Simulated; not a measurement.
# NiMe2 (C₂H₆Ni) (triplet): Born-Oppenheimer dynamics

What does NiMe2 (C₂H₆Ni) (triplet) do in its first 10 fs at constant energy, with the temperature set to 300 K?

Computed with an electronic-structure code, Gaussian basis. Level: r2SCAN/def2-SVP.

## Step 1: The geometry

The structure was relaxed beforehand with r2SCAN-D4 in a triple-zeta def2 set.

9 atoms, charge 0, spin multiplicity 3.

Atoms are counted from 1 here; the program's logs count them from 0.

Bond lengths: Ni1–C2 1.935 Å, Ni1–C6 1.935 Å, C2–H3 1.093 Å, C2–H4 1.098 Å, C2–H5 1.093 Å, C6–H7 1.093 Å, C6–H8 1.098 Å, C6–H9 1.093 Å. Angles: C2–Ni1–C6 139.1°, Ni1–C2–H3 110.9°, Ni1–C2–H4 107.7°, Ni1–C2–H5 110.8°, H3–C2–H4 109.0°, H3–C2–H5 109.4°, H4–C2–H5 109.0°, Ni1–C6–H7 110.8°, Ni1–C6–H8 107.8°, Ni1–C6–H9 110.8°, H7–C6–H8 109.0°, H7–C6–H9 109.3°, H8–C6–H9 109.0°.

As a file:

| atom | x (Å) | y (Å) | z (Å) |
| --- | --- | --- | --- |
| Ni1 | 0.5525 | -0.3913 | -0.0042 |
| C2 | 0.0296 | 0.0209 | 1.8124 |
| H3 | 0.0415 | 1.0999 | 1.9855 |
| H4 | 0.7535 | -0.4570 | 2.4855 |
| H5 | -0.9685 | -0.3695 | 2.0275 |
| C6 | -0.0278 | -0.0221 | -1.8125 |
| H7 | -1.0436 | -0.3900 | -1.9774 |
| H8 | 0.6557 | -0.5413 | -2.4966 |
| H9 | 0.0071 | 1.0504 | -2.0204 |

## Step 2: Dynamics

The input, in.yaml:

```yaml
crystal:
  periodic: [false, false, false]
  atoms:
    - {symbol: Ni, position_ang: [0.552544, -0.391299, -0.004151]}
    - {symbol: C, position_ang: [0.029621, 0.020940, 1.812396]}
    - {symbol: H, position_ang: [0.041458, 1.099929, 1.985499]}
    - {symbol: H, position_ang: [0.753480, -0.457038, 2.485498]}
    - {symbol: H, position_ang: [-0.968452, -0.369523, 2.027528]}
    - {symbol: C, position_ang: [-0.027825, -0.022099, -1.812479]}
    - {symbol: H, position_ang: [-1.043584, -0.389995, -1.977365]}
    - {symbol: H, position_ang: [0.655666, -0.541306, -2.496568]}
    - {symbol: H, position_ang: [0.007101, 1.050379, -2.020357]}
basis:
  gaussian: {orbitals: def2-SVP}
magnetization: {spin_polarized: true, initial_magnetization: 2}
hamiltonian: {xc: {name: r2SCAN}}
md: {timestep: 0.5 fs, n_steps: 20, ensemble: nve, temperature: 300, initial_velocities: maxwell_boltzmann, seed: 842}
scf: {omitted_lower_state_checks: [starts]}
```

On the command line:

```bash
$ dft run in.yaml --threads 2 --pin off --events-out ev --progress --plain --max-ram 4352MiB
```

Log:

```text
Functional definition: r2SCAN
  name "r2SCAN"
  cite "Furness, Kaplan, Ning, Perdew & Sun, J. Phys. Chem. Lett. 11, 8208 (2020) doi:10.1021/acs.jpclett.0c02405"
  cite "Furness, Kaplan, Ning, Perdew & Sun, J. Phys. Chem. Lett. 11, 9248 (2020) doi:10.1021/acs.jpclett.0c03077"
  parent r2scan
  parameter k0 = 0.174
  parameter k1 = 0.065
  parameter a1 = 4.9479
  exchange = r2scan_x(k0 = k0, k1 = k1, a1 = a1)
  correlation = r2scan_c
these checks for a lower state are left out or cut short: starts
1056 factors; their error is unknown
mean field evaluation 1: about -43193.5499 eV, gradient 4.8e1 eV
mean field evaluation 2: about -43180.8762 eV, gradient 6.3e1 eV
mean field evaluation 4: about -43205.2314 eV, gradient 4.7e0 eV
mean field evaluation 8: about -43205.3698 eV, gradient 3.0e-1 eV
mean field evaluation 16: about -43205.3323 eV, gradient 2.7e-3 eV
mean field evaluation 32: about -43205.3323 eV, gradient 1.9e-4 eV
mean field -43205.33232637 eV, -1587.7666773679 hartree, gradient 1.1e-7 eV, S^2 2.005428; 0 other end points of the search recorded, 0 dependent functions left out
the calculation of the forces begins
reference -43205.33234527 eV, -1587.7666780624 hartree; 24, 22 occupied and 65, 67 virtual orbitals, 1056 factors
md step     0: t =     0.00 fs  T =   300.0 K  F+E_penalty+E_count = -43205.33232637 eV  E_kin = 0.271446 eV  conserved = -43205.06088037 eV  (118 SCF iters)
these checks for a lower state are left out or cut short: starts, cluster_reference, orbital_swaps, neighbouring_geometries, increment
1056 factors; their error is unknown
mean field evaluation 64: about -43205.3191 eV, gradient 2.4e-5 eV
mean field -43205.31908406 eV, -1587.7661907219 hartree, gradient 4.6e-7 eV, S^2 2.005446; 0 other end points of the search recorded, 0 dependent functions left out
the calculation of the forces begins
reference -43205.31910298 eV, -1587.7661914175 hartree; 24, 22 occupied and 65, 67 virtual orbitals, 1056 factors
md step     1: t =     0.50 fs  T =   285.6 K  F+E_penalty+E_count = -43205.31908406 eV  E_kin = 0.258412 eV  conserved = -43205.06067184 eV  (137 SCF iters)
these checks for a lower state are left out or cut short: starts, cluster_reference, orbital_swaps, neighbouring_geometries, increment
1056 factors; their error is unknown
mean field -43205.29737869 eV, -1587.7653930645 hartree, gradient 5.1e-7 eV, S^2 2.005465; 0 other end points of the search recorded, 0 dependent functions left out
the calculation of the forces begins
reference -43205.29739764 eV, -1587.7653937608 hartree; 24, 22 occupied and 65, 67 virtual orbitals, 1056 factors
md step     2: t =     1.00 fs  T =   262.0 K  F+E_penalty+E_count = -43205.29737869 eV  E_kin = 0.237099 eV  conserved = -43205.06027948 eV  (140 SCF iters)
these checks for a lower state are left out or cut short: starts, cluster_reference, orbital_swaps, neighbouring_geometries, increment
1056 factors; their error is unknown
mean field evaluation 96: about -43205.2734 eV, gradient 9.2e-5 eV
mean field -43205.27337263 eV, -1587.7645108581 hartree, gradient 5.8e-7 eV, S^2 2.005485; 0 other end points of the search recorded, 0 dependent functions left out
the calculation of the forces begins
reference -43205.27339160 eV, -1587.7645115550 hartree; 24, 22 occupied and 65, 67 virtual orbitals, 1056 factors
md step     3: t =     1.50 fs  T =   236.0 K  F+E_penalty+E_count = -43205.27337263 eV  E_kin = 0.213523 eV  conserved = -43205.05984931 eV  (124 SCF iters)
these checks for a lower state are left out or cut short: starts, cluster_reference, orbital_swaps, neighbouring_geometries, increment
1056 factors; their error is unknown
mean field -43205.25375808 eV, -1587.7637900366 hartree, gradient 6.8e-7 eV, S^2 2.005503; 0 other end points of the search recorded, 0 dependent functions left out
the calculation of the forces begins
reference -43205.25377705 eV, -1587.7637907339 hartree; 24, 22 occupied and 65, 67 virtual orbitals, 1056 factors
md step     4: t =     2.00 fs  T =   214.6 K  F+E_penalty+E_count = -43205.25375808 eV  E_kin = 0.194200 eV  conserved = -43205.05955797 eV  (124 SCF iters)
these checks for a lower state are left out or cut short: starts, cluster_reference, orbital_swaps, neighbouring_geometries, increment
1056 factors; their error is unknown
mean field evaluation 128: about -43205.2431 eV, gradient 1.1e-3 eV
mean field -43205.24305887 eV, -1587.7633968480 hartree, gradient 7.9e-7 eV, S^2 2.005517; 0 other end points of the search recorded, 0 dependent functions left out
the calculation of the forces begins
reference -43205.24307785 eV, -1587.7633975454 hartree; 24, 22 occupied and 65, 67 virtual orbitals, 1056 factors
md step     5: t =     2.50 fs  T =   202.8 K  F+E_penalty+E_count = -43205.24305887 eV  E_kin = 0.183536 eV  conserved = -43205.05952286 eV  (125 SCF iters)
these checks for a lower state are left out or cut short: starts, cluster_reference, orbital_swaps, neighbouring_geometries, increment
1056 factors; their error is unknown
mean field -43205.24184502 eV, -1587.7633522399 hartree, gradient 1.0e-7 eV, S^2 2.005527; 0 other end points of the search recorded, 0 dependent functions left out
the calculation of the forces begins
reference -43205.24186400 eV, -1587.7633529374 hartree; 24, 22 occupied and 65, 67 virtual orbitals, 1056 factors
md step     6: t =     3.00 fs  T =   201.3 K  F+E_penalty+E_count = -43205.24184502 eV  E_kin = 0.182108 eV  conserved = -43205.05973741 eV  (132 SCF iters)
these checks for a lower state are left out or cut short: starts, cluster_reference, orbital_swaps, neighbouring_geometries, increment
1056 factors; their error is unknown
mean field evaluation 160: about -43205.2849 eV, gradient 4.1e-1 eV
mean field -43205.24681024 eV, -1587.7635347083 hartree, gradient 1.2e-7 eV, S^2 2.005532; 0 other end points of the search recorded, 0 dependent functions left out
the calculation of the forces begins
reference -43205.24682922 eV, -1587.7635354057 hartree; 24, 22 occupied and 65, 67 virtual orbitals, 1056 factors
md step     7: t =     3.50 fs  T =   206.4 K  F+E_penalty+E_count = -43205.24681024 eV  E_kin = 0.186728 eV  conserved = -43205.06008190 eV  (133 SCF iters)
these checks for a lower state are left out or cut short: starts, cluster_reference, orbital_swaps, neighbouring_geometries, increment
1056 factors; their error is unknown
mean field evaluation 192: about -43205.2526 eV, gradient 5.7e-6 eV
mean field -43205.25256160 eV, -1587.7637460668 hartree, gradient 1.4e-7 eV, S^2 2.005531; 0 other end points of the search recorded, 0 dependent functions left out
the calculation of the forces begins
reference -43205.25258057 eV, -1587.7637467639 hartree; 24, 22 occupied and 65, 67 virtual orbitals, 1056 factors
md step     8: t =     4.00 fs  T =   212.4 K  F+E_penalty+E_count = -43205.25256160 eV  E_kin = 0.192162 eV  conserved = -43205.06040004 eV  (135 SCF iters)
these checks for a lower state are left out or cut short: starts, cluster_reference, orbital_swaps, neighbouring_geometries, increment
1056 factors; their error is unknown
mean field -43205.25400754 eV, -1587.7637992042 hartree, gradient 1.7e-7 eV, S^2 2.005525; 0 other end points of the search recorded, 0 dependent functions left out
the calculation of the forces begins
reference -43205.25402650 eV, -1587.7637999010 hartree; 24, 22 occupied and 65, 67 virtual orbitals, 1056 factors
md step     9: t =     4.50 fs  T =   213.8 K  F+E_penalty+E_count = -43205.25400754 eV  E_kin = 0.193428 eV  conserved = -43205.06057932 eV  (132 SCF iters)
these checks for a lower state are left out or cut short: starts, cluster_reference, orbital_swaps, neighbouring_geometries, increment
1056 factors; their error is unknown
mean field evaluation 224: about -43205.2481 eV, gradient 1.9e-5 eV
mean field -43205.24814384 eV, -1587.7635837172 hartree, gradient 1.9e-7 eV, S^2 2.005515; 0 other end points of the search recorded, 0 dependent functions left out
the calculation of the forces begins
reference -43205.24816279 eV, -1587.7635844137 hartree; 24, 22 occupied and 65, 67 virtual orbitals, 1056 factors
md step    10: t =     5.00 fs  T =   207.3 K  F+E_penalty+E_count = -43205.24814384 eV  E_kin = 0.187560 eV  conserved = -43205.06058367 eV  (134 SCF iters)
these checks for a lower state are left out or cut short: starts, cluster_reference, orbital_swaps, neighbouring_geometries, increment
1056 factors; their error is unknown
mean field -43205.23470207 eV, -1587.7630897412 hartree, gradient 2.2e-7 eV, S^2 2.005502; 0 other end points of the search recorded, 0 dependent functions left out
the calculation of the forces begins
reference -43205.23472101 eV, -1587.7630904373 hartree; 24, 22 occupied and 65, 67 virtual orbitals, 1056 factors
md step    11: t =     5.50 fs  T =   192.6 K  F+E_penalty+E_count = -43205.23470207 eV  E_kin = 0.174264 eV  conserved = -43205.06043802 eV  (132 SCF iters)
these checks for a lower state are left out or cut short: starts, cluster_reference, orbital_swaps, neighbouring_geometries, increment
1056 factors; their error is unknown
mean field evaluation 256: about -43205.2541 eV, gradient 1.7e-3 eV
mean field -43205.21583691 eV, -1587.7623964594 hartree, gradient 2.7e-7 eV, S^2 2.005488; 0 other end points of the search recorded, 0 dependent functions left out
the calculation of the forces begins
reference -43205.21585584 eV, -1587.7623971551 hartree; 24, 22 occupied and 65, 67 virtual orbitals, 1056 factors
md step    12: t =     6.00 fs  T =   172.0 K  F+E_penalty+E_count = -43205.21583691 eV  E_kin = 0.155641 eV  conserved = -43205.06019582 eV  (133 SCF iters)
these checks for a lower state are left out or cut short: starts, cluster_reference, orbital_swaps, neighbouring_geometries, increment
1056 factors; their error is unknown
mean field evaluation 288: about -43205.1953 eV, gradient 9.5e-6 eV
mean field -43205.19531416 eV, -1587.7616422623 hartree, gradient 3.1e-7 eV, S^2 2.005473; 0 other end points of the search recorded, 0 dependent functions left out
the calculation of the forces begins
reference -43205.19533308 eV, -1587.7616429576 hartree; 24, 22 occupied and 65, 67 virtual orbitals, 1056 factors
md step    13: t =     6.50 fs  T =   149.6 K  F+E_penalty+E_count = -43205.19531416 eV  E_kin = 0.135398 eV  conserved = -43205.05991660 eV  (132 SCF iters)
these checks for a lower state are left out or cut short: starts, cluster_reference, orbital_swaps, neighbouring_geometries, increment
1056 factors; their error is unknown
mean field -43205.17754611 eV, -1587.7609892985 hartree, gradient 3.2e-7 eV, S^2 2.005460; 0 other end points of the search recorded, 0 dependent functions left out
the calculation of the forces begins
reference -43205.17756502 eV, -1587.7609899934 hartree; 24, 22 occupied and 65, 67 virtual orbitals, 1056 factors
md step    14: t =     7.00 fs  T =   130.3 K  F+E_penalty+E_count = -43205.17754611 eV  E_kin = 0.117885 eV  conserved = -43205.05966083 eV  (134 SCF iters)
these checks for a lower state are left out or cut short: starts, cluster_reference, orbital_swaps, neighbouring_geometries, increment
1056 factors; their error is unknown
mean field evaluation 320: about -43205.1666 eV, gradient 2.9e-5 eV
mean field -43205.16658604 eV, -1587.7605865230 hartree, gradient 5.6e-7 eV, S^2 2.005449; 0 other end points of the search recorded, 0 dependent functions left out
the calculation of the forces begins
reference -43205.16660494 eV, -1587.7605872177 hartree; 24, 22 occupied and 65, 67 virtual orbitals, 1056 factors
md step    15: t =     7.50 fs  T =   118.4 K  F+E_penalty+E_count = -43205.16658604 eV  E_kin = 0.107095 eV  conserved = -43205.05949116 eV  (136 SCF iters)
these checks for a lower state are left out or cut short: starts, cluster_reference, orbital_swaps, neighbouring_geometries, increment
1056 factors; their error is unknown
mean field evaluation 352: about -43205.1651 eV, gradient 4.2e-6 eV
mean field -43205.16510142 eV, -1587.7605319643 hartree, gradient 6.3e-7 eV, S^2 2.005442; 0 other end points of the search recorded, 0 dependent functions left out
the calculation of the forces begins
reference -43205.16512031 eV, -1587.7605326585 hartree; 24, 22 occupied and 65, 67 virtual orbitals, 1056 factors
md step    16: t =     8.00 fs  T =   116.7 K  F+E_penalty+E_count = -43205.16510142 eV  E_kin = 0.105636 eV  conserved = -43205.05946589 eV  (134 SCF iters)
these checks for a lower state are left out or cut short: starts, cluster_reference, orbital_swaps, neighbouring_geometries, increment
1056 factors; their error is unknown
mean field -43205.17346127 eV, -1587.7608391834 hartree, gradient 6.3e-7 eV, S^2 2.005439; 0 other end points of the search recorded, 0 dependent functions left out
the calculation of the forces begins
reference -43205.17348015 eV, -1587.7608398772 hartree; 24, 22 occupied and 65, 67 virtual orbitals, 1056 factors
these checks for a lower state are left out or cut short: starts
1056 factors; their error is unknown
mean field -43205.17346127 eV, -1587.7608391834 hartree, gradient 6.3e-7 eV, S^2 2.005439; 0 other end points of the search recorded, 0 dependent functions left out
the calculation of the forces begins
reference -43205.17348015 eV, -1587.7608398772 hartree; 24, 22 occupied and 65, 67 virtual orbitals, 1056 factors
md step    17: t =     8.50 fs  T =   125.8 K  F+E_penalty+E_count = -43205.17346127 eV  E_kin = 0.113845 eV  conserved = -43205.05961666 eV  (36 SCF iters)
these checks for a lower state are left out or cut short: starts, cluster_reference, orbital_swaps, neighbouring_geometries, increment
1056 factors; their error is unknown
mean field evaluation 384: about -43205.1893 eV, gradient 2.4e-5 eV
mean field -43205.18927110 eV, -1587.7614201837 hartree, gradient 3.2e-7 eV, S^2 2.005442; 0 other end points of the search recorded, 0 dependent functions left out
the calculation of the forces begins
reference -43205.18928996 eV, -1587.7614208770 hartree; 24, 22 occupied and 65, 67 virtual orbitals, 1056 factors
md step    18: t =     9.00 fs  T =   143.0 K  F+E_penalty+E_count = -43205.18927110 eV  E_kin = 0.129347 eV  conserved = -43205.05992402 eV  (135 SCF iters)
these checks for a lower state are left out or cut short: starts, cluster_reference, orbital_swaps, neighbouring_geometries, increment
1056 factors; their error is unknown
mean field evaluation 416: about -43205.2077 eV, gradient 1.1e-5 eV
mean field -43205.20771672 eV, -1587.7620980477 hartree, gradient 3.1e-7 eV, S^2 2.005451; 0 other end points of the search recorded, 0 dependent functions left out
the calculation of the forces begins
reference -43205.20773557 eV, -1587.7620987404 hartree; 24, 22 occupied and 65, 67 virtual orbitals, 1056 factors
md step    19: t =     9.50 fs  T =   162.9 K  F+E_penalty+E_count = -43205.20771672 eV  E_kin = 0.147408 eV  conserved = -43205.06030875 eV  (137 SCF iters)
these checks for a lower state are left out or cut short: starts, cluster_reference, orbital_swaps, neighbouring_geometries, increment
1056 factors; their error is unknown
mean field -43205.22282734 eV, -1587.7626533530 hartree, gradient 3.1e-7 eV, S^2 2.005465; 0 other end points of the search recorded, 0 dependent functions left out
the calculation of the forces begins
reference -43205.22284617 eV, -1587.7626540449 hartree; 24, 22 occupied and 65, 67 virtual orbitals, 1056 factors
these checks for a lower state are left out or cut short: starts
1056 factors; their error is unknown
mean field -43205.22282734 eV, -1587.7626533530 hartree, gradient 3.1e-7 eV, S^2 2.005465; 0 other end points of the search recorded, 0 dependent functions left out
the calculation of the forces begins
reference -43205.22284617 eV, -1587.7626540449 hartree; 24, 22 occupied and 65, 67 virtual orbitals, 1056 factors
md step    20: t =    10.00 fs  T =   179.2 K  F+E_penalty+E_count = -43205.22282734 eV  E_kin = 0.162177 eV  conserved = -43205.06065061 eV  (38 SCF iters)
Total energy: -43205.22284617 eV, -1587.7626540449 hartree
Atom 0 at     0.565951    -0.400829    -0.026876 Å, force    -0.278532     0.288996     1.223834 eV/Å
Atom 1 at    -0.008181     0.057984     1.897973 Å, force     0.821064    -0.537743    -1.286479 eV/Å
Atom 2 at    -0.050054     1.138045     2.087864 Å, force    -0.126228     0.045440     0.018091 eV/Å
Atom 3 at     0.744069    -0.413030     2.565267 Å, force    -0.219576     0.067800    -0.019242 eV/Å
Atom 4 at    -0.984770    -0.428897     2.002932 Å, force    -0.185597     0.069866     0.272260 eV/Å
Atom 5 at    -0.044401    -0.022152    -1.803643 Å, force     0.925963    -0.027781    -0.113084 eV/Å
Atom 6 at    -1.081103    -0.297139    -1.960392 Å, force    -0.554217    -0.232266    -0.180084 eV/Å
Atom 7 at     0.622167    -0.553212    -2.531663 Å, force    -0.369640     0.179506     0.215538 eV/Å
Atom 8 at     0.062653     1.060841    -1.961525 Å, force    -0.013237     0.146181    -0.130834 eV/Å
Dipole moment:     0.229838    -0.169291    -0.046836 e Å
Checks for a lower state left out: starts
```

It took 3.3 min on 2 threads of Intel Xeon Platinum 8488C, shared host.

## Step 3: Frames and traces

Step by step, with energies from the first frame:

| time (fs) | T (K) | potential (meV) | conserved (meV) | Ni1–C2 (Å) |
| --- | --- | --- | --- | --- |
| 0.0 | 300 | 0.0 | 0.00 | 1.935 |
| 0.5 | 286 | 13.2 | 0.21 | 1.943 |
| 1.0 | 262 | 34.9 | 0.60 | 1.952 |
| 1.5 | 236 | 59.0 | 1.03 | 1.960 |
| 2.0 | 215 | 78.6 | 1.32 | 1.968 |
| 2.5 | 203 | 89.3 | 1.36 | 1.976 |
| 3.0 | 201 | 90.5 | 1.14 | 1.984 |
| 3.5 | 206 | 85.5 | 0.80 | 1.991 |
| 4.0 | 212 | 79.8 | 0.48 | 1.998 |
| 4.5 | 214 | 78.3 | 0.30 | 2.005 |
| 5.0 | 207 | 84.2 | 0.30 | 2.011 |
| 5.5 | 193 | 97.6 | 0.44 | 2.017 |
| 6.0 | 172 | 116.5 | 0.68 | 2.023 |
| 6.5 | 150 | 137.0 | 0.96 | 2.029 |
| 7.0 | 130 | 154.8 | 1.22 | 2.034 |
| 7.5 | 118 | 165.7 | 1.39 | 2.039 |
| 8.0 | 117 | 167.2 | 1.41 | 2.044 |
| 8.5 | 126 | 158.9 | 1.26 | 2.049 |
| 9.0 | 143 | 143.1 | 0.96 | 2.053 |
| 9.5 | 163 | 124.6 | 0.57 | 2.057 |
| 10.0 | 179 | 109.5 | 0.23 | 2.060 |

Positions (Å) and forces (eV/Å) at 10.0 fs:

```xyz
9

Ni    0.566   -0.401   -0.027   -0.279    0.289    1.224
C    -0.008    0.058    1.898    0.821   -0.538   -1.286
H    -0.050    1.138    2.088   -0.126    0.045    0.018
H     0.744   -0.413    2.565   -0.220    0.068   -0.019
H    -0.985   -0.429    2.003   -0.186    0.070    0.272
C    -0.044   -0.022   -1.804    0.926   -0.028   -0.113
H    -1.081   -0.297   -1.960   -0.554   -0.232   -0.180
H     0.622   -0.553   -2.532   -0.370    0.180    0.216
H     0.063    1.061   -1.962   -0.013    0.146   -0.131
```

## Step 4: What came out

| quantity | value |
| --- | --- |
| length | 20 steps of 0.5 fs |
| temperature, first and last frame | 300, 179 K |
| temperature, second half | mean 154 K, from 117 to 207 K |
| swing of the potential | 167 meV |
| largest change of the conserved energy | 1.41 meV |
| range of Ni1–C2 | 1.935 to 2.060 Å |

From 300 K at the start the temperature swings between 117 and 300 K: with 9 atoms it has no steady value yet; starting near a minimum, about half of the kinetic energy flows into the potential. The conserved energy moves by 1.41 meV, 0.8 % of the potential's swing, so the step is short enough for this stretch. Ni1–C2 swings most, by 0.13 Å; no bond breaks. A run of 10 fs gives no averages.
